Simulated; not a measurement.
# CH₈BNSi: one molecule under many settings, part 2 of 2

Gaussian basis; the settings change from run to run. Earlier steps stand in the parts before.

## 8. B97M-V/def2-mTZVP

Set apart from the defaults: unrestricted orbitals, atoms shaken by 0.08 Å, the search for lower states set to off.

Contents of in.yaml:

```yaml
crystal:
  periodic: [false, false, false]
  atoms:
    - {symbol: C, position_ang: [-0.994670, 1.932174, -0.233139]}
    - {symbol: B, position_ang: [-0.674751, 0.396794, 0.078805]}
    - {symbol: Si, position_ang: [0.904042, -0.551669, -0.075098]}
    - {symbol: N, position_ang: [0.728544, -2.198359, 0.023129]}
    - {symbol: H, position_ang: [-0.237012, 2.363759, -0.681939]}
    - {symbol: H, position_ang: [-1.107669, 2.335245, 0.686657]}
    - {symbol: H, position_ang: [-2.030899, 1.914936, -0.677615]}
    - {symbol: H, position_ang: [-1.805657, -0.280215, 0.538379]}
    - {symbol: H, position_ang: [1.975573, 0.053153, 0.966466]}
    - {symbol: H, position_ang: [1.674609, -0.417054, -1.309312]}
    - {symbol: H, position_ang: [1.616966, -2.983233, 0.083314]}
    - {symbol: H, position_ang: [0.085843, -2.692103, 0.750441]}
basis:
  gaussian: {orbitals: def2-mTZVP}
magnetization: {spin_polarized: true, initial_magnetization: 0}
hamiltonian: {xc: {name: B97M-V}}
scf: {lower_state_search: off}
output: {forces: true}
```

Command:

```sh
$ dft run in.yaml --threads 2 --pin off --events-out ev --progress --plain --max-ram 4352MiB
```

What it wrote:

```text
Functional definition: B97M-V
  name "B97M-V"
  cite "Mardirossian & Head-Gordon, J. Chem. Phys. 142, 074111 (2015) doi:10.1063/1.4907719"
  cite "Becke, J. Chem. Phys. 107, 8554 (1997) doi:10.1063/1.475007"
  cite "Vydrov & Van Voorhis, J. Chem. Phys. 133, 244103 (2010) doi:10.1063/1.3521275"
  # Of w^i u^j: cxij and so on, Table III.
  parameter cx00 = 1.000
  parameter cx01 = 1.308
  parameter cx02 = 1.901
  parameter cx10 = 0.416
  parameter cx11 = 3.070
  parameter css00 = 1.000
  parameter css02 = -1.855
  parameter css10 = -5.668
  parameter css32 = -20.497
  parameter css42 = -20.364
  parameter cos00 = 1.000
  parameter cos01 = 1.573
  parameter cos03 = -6.298
  parameter cos10 = 2.535
  parameter cos32 = -6.427
  parameter b = 6.0
  parameter c = 0.01
  gx(w, u) = cx00 + cx01*u + cx02*u^2 + (cx10 + cx11*u)*w
  gss(w, u) = css00 + css02*u^2 + css10*w + (css32*w^3 + css42*w^4)*u^2
  gos(w, u) = cos00 + cos01*u + cos03*u^3 + cos10*w + cos32*w^3*u^2
  exchange = spin_sum(e_x_unif_s*gx(b97_w, b97_u_x))
  correlation = spin_sum(e_c_pw_mod_same_spin*gss(b97_w, b97_u_same))
      + integral(e_c_pw_mod_opposite_spin*gos(b97_w_opposite, b97_u_opposite)) + vv10(b, c)
these checks for a lower state are left out or cut short: stability, starts, cluster_reference, orbital_swaps, neighbouring_geometries, increment
1062 factors; their error is unknown
mean field evaluation 1: about -11195.5629 eV, gradient 5.4e1 eV
mean field evaluation 2: about -11159.3025 eV, gradient 8.7e1 eV
mean field evaluation 4: about -11208.1908 eV, gradient 6.1e0 eV
mean field evaluation 8: about -11208.4024 eV, gradient 1.8e-1 eV
mean field evaluation 16: about -11208.3572 eV, gradient 1.2e-4 eV
mean field -11208.35717422 eV, -411.8995288553 hartree, gradient 5.5e-6 eV, S^2 0.000000; 0 other end points of the search recorded, 0 dependent functions left out
the calculation of the forces begins
reference -11208.35724341 eV, -411.8995313978 hartree; 20, 20 occupied and 83, 83 virtual orbitals, 1062 factors
Total energy: -11208.35724341 eV, -411.8995313978 hartree
Atom 0 at    -0.994670     1.932174    -0.233139 Å, force    -3.556377    -5.474738    -0.167441 eV/Å
Atom 1 at    -0.674751     0.396794     0.078805 Å, force    -4.818877     1.087716     0.725027 eV/Å
Atom 2 at     0.904042    -0.551669    -0.075098 Å, force     3.824350     0.355382     0.735965 eV/Å
Atom 3 at     0.728544    -2.198359     0.023129 Å, force     1.036946    -7.369495     2.637512 eV/Å
Atom 4 at    -0.237012     2.363759    -0.681939 Å, force     3.105675     2.556909    -2.766559 eV/Å
Atom 5 at    -1.107669     2.335245     0.686657 Å, force    -0.537703     1.607807     3.129093 eV/Å
Atom 6 at    -2.030899     1.914936    -0.677615 Å, force     1.349687     0.596036    -0.032723 eV/Å
Atom 7 at    -1.805657    -0.280215     0.538379 Å, force     2.128833     1.068097    -0.679200 eV/Å
Atom 8 at     1.975573     0.053153     0.966466 Å, force    -0.926406    -0.148408    -0.519606 eV/Å
Atom 9 at     1.674609    -0.417054    -1.309312 Å, force     0.172063     0.470152    -0.661273 eV/Å
Atom 10 at     1.616966    -2.983233     0.083314 Å, force    -2.938309     3.487136    -0.634190 eV/Å
Atom 11 at     0.085843    -2.692103     0.750441 Å, force     1.160117     1.763407    -1.766606 eV/Å
Dipole moment:    -0.096475    -0.060329     0.165267 e Å
Checks for a lower state left out: stability, starts, cluster_reference, orbital_swaps, neighbouring_geometries, increment
```

Wall time 9.5 s (2 threads of Arm Neoverse V2, shared host).

Largest force 7.896 eV/Å, dipole 0.96 D, ⟨S²⟩ 0.000.

## 9. r2SCAN0/cc-pVTZ-DK

Set apart from the defaults: high accuracy.

Contents of in.yaml:

```yaml
crystal:
  periodic: [false, false, false]
  atoms:
    - {symbol: C, position_ang: [-1.030719, 1.833299, -0.248423]}
    - {symbol: B, position_ang: [-0.822905, 0.329694, 0.087721]}
    - {symbol: Si, position_ang: [0.969409, -0.576848, -0.043874]}
    - {symbol: N, position_ang: [0.822195, -2.289182, 0.116762]}
    - {symbol: H, position_ang: [-0.201306, 2.342714, -0.741329]}
    - {symbol: H, position_ang: [-1.208690, 2.337977, 0.714617]}
    - {symbol: H, position_ang: [-1.951918, 2.000268, -0.817214]}
    - {symbol: H, position_ang: [-1.773972, -0.278474, 0.504906]}
    - {symbol: H, position_ang: [1.854005, 0.083327, 0.979599]}
    - {symbol: H, position_ang: [1.631695, -0.295478, -1.352098]}
    - {symbol: H, position_ang: [1.632988, -2.883959, 0.057466]}
    - {symbol: H, position_ang: [0.156018, -2.658538, 0.775769]}
basis:
  gaussian: {orbitals: cc-pVTZ-DK}
hamiltonian: {xc: {name: r2SCAN0}}
accuracy: high
```

Same command.

What it wrote:

```text
Functional definition: r2SCAN0
  name "r2SCAN0"
  cite "Bursch, Neugebauer, Ehlert & Grimme, J. Chem. Phys. 156, 134105 (2022) doi:10.1063/5.0086040"
  cite "Furness, Kaplan, Ning, Perdew & Sun, J. Phys. Chem. Lett. 11, 8208 (2020) doi:10.1021/acs.jpclett.0c02405"
  cite "Furness, Kaplan, Ning, Perdew & Sun, J. Phys. Chem. Lett. 11, 9248 (2020) doi:10.1021/acs.jpclett.0c03077"
  parent r2scan
  parameter a = 0.25
  parameter k0 = 0.174
  parameter k1 = 0.065
  parameter a1 = 4.9479
  exchange = (1 - a)*r2scan_x(k0 = k0, k1 = k1, a1 = a1) + a*exact_x
  correlation = r2scan_c
4254 factors; integrals over basis functions are off by at most 1.6e-8 eV
mean field evaluation 1: about -11218.6928 eV, gradient 6.7e1 eV
mean field evaluation 2: about -11214.5348 eV, gradient 7.6e1 eV
mean field evaluation 4: about -11227.4815 eV, gradient 3.5e0 eV
mean field evaluation 8: about -11227.6039 eV, gradient 8.1e-2 eV
mean field evaluation 16: about -11227.6039 eV, gradient 2.1e-5 eV
mean field -11227.60391202 eV, -412.6068334235 hartree, gradient 2.8e-8 eV, S^2 0.000000; 0 other end points of the search recorded, 0 dependent functions left out
reference -11227.60391287 eV, -412.6068334546 hartree; 20, 20 occupied and 216, 216 virtual orbitals, 4254 factors
Total energy: -11227.60391287 eV, -412.6068334546 hartree
Relativity: scalar
```

It took 33 s on 2 threads of Arm Neoverse V2, shared host; peak memory 1.6 GiB.

## 10. B2PLYP/def2-TZVPP

Set apart from the defaults: coordinates scaled by 1.05, density fitting with cc-pVTZ-jkfit.

Contents of in.yaml:

```yaml
crystal:
  periodic: [false, false, false]
  atoms:
    - {symbol: C, position_ang: [-1.082255, 1.924963, -0.260844]}
    - {symbol: B, position_ang: [-0.864050, 0.346178, 0.092108]}
    - {symbol: Si, position_ang: [1.017880, -0.605690, -0.046068]}
    - {symbol: N, position_ang: [0.863305, -2.403641, 0.122600]}
    - {symbol: H, position_ang: [-0.211372, 2.459849, -0.778396]}
    - {symbol: H, position_ang: [-1.269124, 2.454875, 0.750348]}
    - {symbol: H, position_ang: [-2.049514, 2.100281, -0.858075]}
    - {symbol: H, position_ang: [-1.862670, -0.292397, 0.530151]}
    - {symbol: H, position_ang: [1.946705, 0.087493, 1.028579]}
    - {symbol: H, position_ang: [1.713280, -0.310252, -1.419703]}
    - {symbol: H, position_ang: [1.714638, -3.028157, 0.060339]}
    - {symbol: H, position_ang: [0.163819, -2.791464, 0.814557]}
basis:
  gaussian: {orbitals: def2-TZVPP, fitting: {mean_field: cc-pVTZ-jkfit}}
hamiltonian: {xc: {name: B2PLYP}}
```

The command is unchanged.

What it wrote:

```text
Functional definition: B2PLYP
  name "B2PLYP"
  cite "Grimme, J. Chem. Phys. 124, 034108 (2006) doi:10.1063/1.2148954"
  cite "Becke, Phys. Rev. A 38, 3098 (1988) doi:10.1103/PhysRevA.38.3098"
  cite "Lee, Yang & Parr, Phys. Rev. B 37, 785 (1988) doi:10.1103/PhysRevB.37.785"
  parameter a = 0.53
  parameter c = 0.27
  exchange = (1 - a)*b88_x + a*exact_x
  correlation = (1 - c)*lyp_c + c*(mp2_os + mp2_ss)
598 factors; integrals over basis functions are off by at most 9.9e-1 eV
mean field evaluation 1: about -11193.9258 eV, gradient 5.6e1 eV
mean field evaluation 2: about -11193.9259 eV, gradient 5.6e1 eV
mean field evaluation 4: about -11200.3414 eV, gradient 5.8e0 eV
mean field evaluation 8: about -11200.4169 eV, gradient 7.2e-2 eV
mean field evaluation 16: about -11200.4169 eV, gradient 6.7e-6 eV
mean field -11200.41687786 eV, -411.6077283462 hartree, gradient 6.7e-6 eV, S^2 0.000000; 0 other end points of the search recorded, 0 dependent functions left out
8 core orbitals not correlated: weight in the atoms' cores, before any rotation towards them, 1.000 or more for the frozen orbitals, at most 0.000 for the correlated occupied ones
reference -11200.41706770 eV, -411.6077353225 hartree; 12, 12 occupied and 227, 227 virtual orbitals, 598 factors
second order -20.64993699 eV of doubles, -0.00000000 eV of singles
Total energy: -11205.99255068 eV, -411.8126305431 hartree
```

It took 5 s on 2 threads of Arm Neoverse V2, shared host.

## 11. All runs side by side

```csv
level,charge,multiplicity,geometry,functions,energy (eV),time
r2SCAN/x2c-TZVPPall,0,1,relaxed,247,-11228.066,7.5 s
rPW86-PBE/def2-SVPD,0,1,shaken,148,-11209.779,6.5 s
SVWN5/def2-SVP,0,1,relaxed,100,-11143.133,0.85 s
wB97X-V/6-31G,1,2,relaxed,56,-11197.501,56 s
PBE-QIDH/cc-pVTZ,0,1,shaken,236,-11202.498,16 s
revPBE0/cc-pVTZ,-1,2,relaxed,236,-11209.904,7.5 s
B97M-V/def2-mTZVP,0,1,shaken,103,-11208.357,9.5 s
r2SCAN0/cc-pVTZ-DK,0,1,relaxed,236,-11227.604,33 s
B2PLYP/def2-TZVPP,0,1,scaled,247,-11205.993,5 s
```

## 12. Summary of results

The summary covers parts 1 to 2.

```
                                         quantity                   value
                                             runs                       9
                                         quickest  SVWN5/def2-SVP, 0.85 s
                                          slowest     wB97X-V/6-31G, 56 s
spread of total energies, same state and geometry                 84.9 eV
                  dipole, same state and geometry          0.81 to 0.86 D
```

**Reading.** wB97X-V/6-31G took 66 times as long as SVWN5/def2-SVP. The jobs differ in tasks and options as well as level. Total energies at one charge and spin differ by 85 eV between levels, so only differences within one level mean anything. Some of these runs are scalar-relativistic and others not, which shifts the totals of all-electron atoms past neon by eV; core potentials, where a basis has them, take the core out of the total altogether. At the PBE0-D4/def2-TZVP geometry and in the same state, runs without warnings or point charges leave forces up to 0.81 eV/Å (SVWN5/def2-SVP), against 67.1 eV/Å where the atoms were moved.
